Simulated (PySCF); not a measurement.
# How the numerical set-up moves the result for InSb (triplet)

The method stays; parts of the set-up, such as the basis or the Hamiltonian, are changed.

The runs use PySCF 2.14.0; method and basis as typed in the scripts.

5 further runs of the same task are left out: 1 for a known fault of the program, 4 that didn't finish.

## (1) The starting structure

InSb (triplet): 2 atoms, charge 0, spin multiplicity 3.

Bond lengths: In1–Sb2 2.893 Å.

## (2) The base run

Input file input.py:

```python
from pyscf import gto, dft

mol = gto.M(
    atom='In 0 0 0; Sb 0 0 2.893',
    basis='3-21g',
    charge=0,
    spin=2,
    verbose=4,
)
mf = dft.UKS(mol, xc='pbe')
mf.kernel()
mf.dip_moment()
print('orbital energies (hartree):', [e[max(0, n-3):n+3].round(4) for e, n in zip(mf.mo_energy, mol.nelec)])
```

On the command line:

```sh
$ OMP_NUM_THREADS=1 python input.py
```

The log of this run is left out.

Base result: E(SCF) = -12004.351767 Eh, 11 cycles, ⟨S²⟩ = 2.004, μ = 1.38 D.

No relativity is included for the heavy element. The bond length is a typed value, not an optimised one. The triplet is typed in the script; nothing here shows that it is the ground state.

## (3) X2c-svpall (X2C on)

Variant 1 changes basis set: 3-21g → x2c-svpall; spin-free X2C: off → on.

Edit input.py of step 2 so:

```diff
@@ -4,3 +4,3 @@
     atom='In 0 0 0; Sb 0 0 2.893',
-    basis='3-21g',
+    basis='x2c-svpall',
     charge=0,
@@ -10,2 +10,3 @@
 mf = dft.UKS(mol, xc='pbe')
+mf = mf.sfx2c1e()
 mf.kernel()
```

On the command line:

```sh
$ OMP_NUM_THREADS=1 python input.py
```

The program printed:

```text
PySCF version 2.14.0

[INPUT] verbose = 4
[INPUT] num. atoms = 2
[INPUT] num. electrons = 100
[INPUT] charge = 0
[INPUT] spin (= nelec alpha-beta = 2S) = 2
[INPUT] symmetry False subgroup None
[INPUT] Mole.unit = angstrom
[INPUT] Symbol           X                Y                Z      unit          X                Y                Z       unit  Magmom
[INPUT]  1 In     0.000000000000   0.000000000000   0.000000000000 AA    0.000000000000   0.000000000000   0.000000000000 Bohr   0.0
[INPUT]  2 Sb     0.000000000000   0.000000000000   2.893000000000 AA    0.000000000000   0.000000000000   5.466977678367 Bohr   0.0

nuclear repulsion = 457.10814036954
number of shells = 6
number of NR pGTOs = 210
number of NR cGTOs = 72
basis = x2c-svpall
ecp = {}

******** <class 'pyscf.x2c.sfx2c1e.sfX2C1eUKS'> ********
method = sfX2C1eUKS
initial guess = minao
damping factor = 0
level_shift factor = 0
DIIS = <class 'pyscf.scf.diis.CDIIS'>
diis_start_cycle = 1
diis_space = 8
diis_damp = 0
SCF conv_tol = 1e-09
SCF conv_tol_grad = None
SCF max_cycles = 50
direct_scf = True
direct_scf_tol = 1e-13
number electrons alpha = 51  beta = 49
XC library pyscf.dft.libxc version 7.0.0
    S. Lehtola, C. Steigemann, M. J.T. Oliveira, and M. A.L. Marques.,  SoftwareX 7, 1–5 (2018)
XC functionals = pbe
    J. P. Perdew, K. Burke, and M. Ernzerhof.,  Phys. Rev. Lett. 77, 3865 (1996)
    J. P. Perdew, K. Burke, and M. Ernzerhof.,  Phys. Rev. Lett. 78, 1396 (1997)
    J. P. Perdew, K. Burke, and M. Ernzerhof.,  Phys. Rev. Lett. 77, 3865 (1996)
    J. P. Perdew, K. Burke, and M. Ernzerhof.,  Phys. Rev. Lett. 78, 1396 (1997)
radial grids:
    Treutler-Ahlrichs [JCP 102, 346 (1995); DOI:10.1063/1.469408] (M4) radial grids

becke partition: Becke, JCP 88, 2547 (1988); DOI:10.1063/1.454033
pruning grids: <function nwchem_prune>
grids dens level: 3
symmetrized grids: False
atomic radii adjust function: <function treutler_atomic_radii_adjust>
small_rho_cutoff = 0

******** <class 'pyscf.x2c.sfx2c1e.SpinFreeX2CHelper'> ********
approx = 1e
xuncontract = 1
Set gradient conv threshold to 3.16228e-05
tot grids = 43832
init E= -12359.5445849259
[... the frontier-level lines of each cycle are left out ...]

cycle= 1 E= -12359.6913278365  delta_E= -0.147  |g|= 0.18  |ddm|= 1.37

cycle= 2 E= -12358.6955605617  delta_E= 0.996  |g|= 0.788  |ddm|= 2.19
cycle= 3 E= -12359.7290548168  delta_E= -1.03  |g|= 0.115  |ddm|= 1.84
cycle= 4 E= -12359.7477102515  delta_E= -0.0187  |g|= 0.029  |ddm|= 0.266
cycle= 5 E= -12359.7491999391  delta_E= -0.00149  |g|= 0.00848  |ddm|= 0.116
cycle= 6 E= -12359.7492714925  delta_E= -7.16e-05  |g|= 0.00238  |ddm|= 0.0241
cycle= 7 E= -12359.7492777734  delta_E= -6.28e-06  |g|= 0.000714  |ddm|= 0.00579
cycle= 8 E= -12359.7492783588  delta_E= -5.85e-07  |g|= 0.000143  |ddm|= 0.00227
cycle= 9 E= -12359.7492783812  delta_E= -2.24e-08  |g|= 2.03e-05  |ddm|= 0.000482
cycle= 10 E= -12359.749278382  delta_E= -7.53e-10  |g|= 9.79e-06  |ddm|= 0.00011
Extra cycle  E= -12359.7492783816  delta_E= 4.13e-10  |g|= 2.1e-05  |ddm|= 9.16e-05
converged SCF energy = -12359.7492783816  <S^2> = 2.0046467  2S+1 = 3.0030962
Dipole moment(X, Y, Z, Debye):  0.00000,  0.00000, -1.11474
orbital energies (hartree): [array([-0.1872, -0.1872, -0.1652, -0.0835, -0.0835, -0.0021]), array([-0.4316, -0.2973, -0.1509, -0.1393, -0.1393, -0.0699])]
```

It took 9.2 s on 1 thread of Arm Neoverse V1, shared host.

Outcome: E(SCF) = -12359.749278 Eh, 10 cycles, ⟨S²⟩ = 2.005, μ = 1.11 D.

## (4) Cartesian functions on

Variant 2 changes Cartesian functions: off → on.

Edit input.py of step 2 so:

```diff
@@ -7,2 +7,3 @@
     spin=2,
+    cart=True,
     verbose=4,
```

On the command line:

```sh
$ OMP_NUM_THREADS=1 python input.py
```

The program printed:

```text
[... 9 set-up lines left out, the same as in an earlier log ...]
[INPUT] Cartesian GTO integrals (6d 10f)
[... 5 set-up lines left out, the same as in an earlier log ...]
number of shells = 26
number of NR pGTOs = 174
number of NR cGTOs = 66
basis = 3-21g
[... 2 set-up lines left out, the same as in an earlier log ...]
******** <class 'pyscf.dft.uks.UKS'> ********
method = UKS
[... 31 set-up lines left out, the same as in an earlier log ...]
init E= -11970.7073866546
[... the frontier-level lines of each cycle are left out ...]

cycle= 1 E= -12005.1332031528  delta_E= -34.4  |g|= 0.802  |ddm|= 10.5

cycle= 2 E= -12004.1255636135  delta_E= 1.01  |g|= 0.734  |ddm|= 2.13

cycle= 3 E= -12004.515525294  delta_E= -0.39  |g|= 0.574  |ddm|= 3.01

cycle= 4 E= -12005.1836987835  delta_E= -0.668  |g|= 0.039  |ddm|=  2.2
cycle= 5 E= -12005.1694367925  delta_E= 0.0143  |g|= 0.113  |ddm|= 1.16
cycle= 6 E= -12005.1801140883  delta_E= -0.0107  |g|= 0.0822  |ddm|= 0.109
cycle= 7 E= -12005.1926757868  delta_E= -0.0126  |g|= 0.00804  |ddm|= 0.297
cycle= 8 E= -12005.1927957255  delta_E= -0.00012  |g|= 0.000449  |ddm|= 0.0367
cycle= 9 E= -12005.1927961634  delta_E= -4.38e-07  |g|= 0.000109  |ddm|= 0.00281
cycle= 10 E= -12005.1927961788  delta_E= -1.54e-08  |g|= 6.68e-05  |ddm|= 0.000674
cycle= 11 E= -12005.1927961873  delta_E= -8.51e-09  |g|= 1.17e-05  |ddm|= 0.000308
cycle= 12 E= -12005.1927961876  delta_E= -2.47e-10  |g|= 2.12e-06  |ddm|= 4.71e-05
Extra cycle  E= -12005.1927961875  delta_E= 9.09e-12  |g|= 3.55e-06  |ddm|= 2.01e-05
converged SCF energy = -12005.1927961875  <S^2> = 2.0042687  2S+1 = 3.0028445
Dipole moment(X, Y, Z, Debye): -0.00000, -0.00000, -1.37776
orbital energies (hartree): [array([-0.1924, -0.1924, -0.1631, -0.0857, -0.0857, -0.0065]), array([-0.4156, -0.2768, -0.1493, -0.1447, -0.1447, -0.0717])]
```

It took 7.3 s on 1 thread of Arm Neoverse V1, shared host.

This run: E(SCF) = -12005.192796 Eh (-22.8856 eV from the base), 12 cycles, ⟨S²⟩ = 2.004, μ = 1.38 D.

## (5) Sto-3g

Variant 3 changes basis set: 3-21g → sto-3g.

Edit input.py of step 2 so:

```diff
@@ -4,3 +4,3 @@
     atom='In 0 0 0; Sb 0 0 2.893',
-    basis='3-21g',
+    basis='sto-3g',
     charge=0,
```

On the command line:

```sh
$ OMP_NUM_THREADS=1 python input.py
```

The program printed:

```text
[... 14 set-up lines left out, the same as in an earlier log ...]
number of shells = 22
number of NR pGTOs = 162
number of NR cGTOs = 54
basis = sto-3g
[... 35 set-up lines left out, the same as in an earlier log ...]
init E= -11904.2482417644
[... the frontier-level lines of each cycle are left out ...]

cycle= 1 E= -11936.8366870429  delta_E= -32.6  |g|= 0.296  |ddm|= 1.77

cycle= 2 E= -11935.2425889897  delta_E= 1.59  |g|= 0.791  |ddm|= 3.25

cycle= 3 E= -11936.5058796355  delta_E= -1.26  |g|= 0.708  |ddm|= 3.33
cycle= 4 E= -11936.9761882711  delta_E= -0.47  |g|= 0.0601  |ddm|= 1.93

cycle= 5 E= -11936.9449481502  delta_E= 0.0312  |g|= 0.139  |ddm|= 1.67
cycle= 6 E= -11936.983500499  delta_E= -0.0386  |g|= 0.0198  |ddm|= 1.64
cycle= 7 E= -11936.9843924319  delta_E= -0.000892  |g|= 0.00229  |ddm|= 0.0969
cycle= 8 E= -11936.9844040208  delta_E= -1.16e-05  |g|= 0.000699  |ddm|= 0.0128
cycle= 9 E= -11936.9844050183  delta_E= -9.98e-07  |g|= 4.08e-05  |ddm|= 0.00339
cycle= 10 E= -11936.9844050204  delta_E= -2.08e-09  |g|= 1.33e-05  |ddm|= 0.000215
cycle= 11 E= -11936.9844050208  delta_E= -3.46e-10  |g|= 4.82e-07  |ddm|= 5.75e-05
Extra cycle  E= -11936.9844050208  delta_E= 9.09e-12  |g|= 9.6e-07  |ddm|= 5.62e-06
converged SCF energy = -11936.9844050208  <S^2> = 2.0042196  2S+1 = 3.0028118
Dipole moment(X, Y, Z, Debye):  0.00000, -0.00000, -1.79640
orbital energies (hartree): [array([-0.0692, -0.0692, -0.0343,  0.0477,  0.0477,  0.1907]), array([-0.0823, -0.0823, -0.0233, -0.0167, -0.0167,  0.0635])]
```

Wall time 2.8 s (1 thread of Arm Neoverse V1, shared host).

Result: E(SCF) = -11936.984405 Eh, 11 cycles, ⟨S²⟩ = 2.004, μ = 1.80 D.

## (6) Spin-free X2C on

Variant 4 changes spin-free X2C: off → on.

Edit input.py of step 2 so:

```diff
@@ -10,2 +10,3 @@
 mf = dft.UKS(mol, xc='pbe')
+mf = mf.sfx2c1e()
 mf.kernel()
```

On the command line:

```sh
$ OMP_NUM_THREADS=1 python input.py
```

The program printed:

```text
[... 16 set-up lines left out, the same as in an earlier log ...]
number of NR cGTOs = 62
[... 40 set-up lines left out, the same as in an earlier log ...]
init E= -12182.0062546537
[... the frontier-level lines of each cycle are left out ...]

cycle= 1 E= -12208.8978913024  delta_E= -26.9  |g|= 0.236  |ddm|=  1.3
cycle= 2 E= -12207.7371572115  delta_E= 1.16  |g|= 0.745  |ddm|= 2.31
cycle= 3 E= -12208.9802899382  delta_E= -1.24  |g|= 0.0545  |ddm|= 2.01
cycle= 4 E= -12208.9863320114  delta_E= -0.00604  |g|= 0.00848  |ddm|= 0.247
cycle= 5 E= -12208.9864903501  delta_E= -0.000158  |g|= 0.00301  |ddm|= 0.0589
cycle= 6 E= -12208.9865064732  delta_E= -1.61e-05  |g|= 0.000446  |ddm|= 0.0144
cycle= 7 E= -12208.9865070913  delta_E= -6.18e-07  |g|= 0.000149  |ddm|= 0.00347
cycle= 8 E= -12208.9865071464  delta_E= -5.52e-08  |g|= 1.51e-05  |ddm|= 0.000961
cycle= 9 E= -12208.986507147  delta_E= -5.89e-10  |g|= 1.84e-06  |ddm|= 0.000126
Extra cycle  E= -12208.986507147  delta_E= 1.09e-11  |g|= 1.7e-06  |ddm|= 1.35e-05
converged SCF energy = -12208.986507147  <S^2> = 2.0047594  2S+1 = 3.0031712
Dipole moment(X, Y, Z, Debye):  0.00000, -0.00000, -1.42661
orbital energies (hartree): [array([-0.1884, -0.1884, -0.1617, -0.0832, -0.0832, -0.0058]), array([-0.4255, -0.2856, -0.1469, -0.1398, -0.1398, -0.069 ])]
```

Run time: 5.7 s. Hardware: 1 thread of Arm Neoverse V1, shared host.

Outcome: E(SCF) = -12208.986507 Eh, 9 cycles, ⟨S²⟩ = 2.005, μ = 1.43 D.

## (7) All runs together

| run | E(SCF) (hartree) | from base (eV) | cycles | gap, α spin (eV) | SCF dipole (D) | functions |
| --- | --- | --- | --- | --- | --- | --- |
| base | -12004.351767 | 0 | 11 | 2.10 | 1.38 | 62 |
| x2c-svpall (X2C on) | -12359.749278 | not comparable | 10 | 2.22 | 1.11 | 72 |
| Cartesian functions on | -12005.192796 | -22.8856 | 12 | 2.11 | 1.38 | 66 |
| sto-3g | -11936.984405 | +1833.1593 | 11 | 2.23 | 1.80 | 54 |
| spin-free X2C on | -12208.986507 | -5568.3950 | 9 | 2.14 | 1.43 | 62 |

Wall time on 1 thread of Arm Neoverse V1, shared host, start-up included: base 7 s; x2c-svpall (X2C on) 9.2 s; Cartesian functions on 7.3 s; sto-3g 2.8 s; spin-free X2C on 5.7 s.

In words: Of the runs whose energies can be compared, “spin-free X2C on” moves the SCF energy most (-5568.395 eV). sto-3g (54 functions) gives an energy 1833.16 eV higher than 3-21g (62). Scalar relativity lowers the total energy by 5568.39 eV, nearly all of it in the inner shells; a basis contracted without relativity catches only part of it.
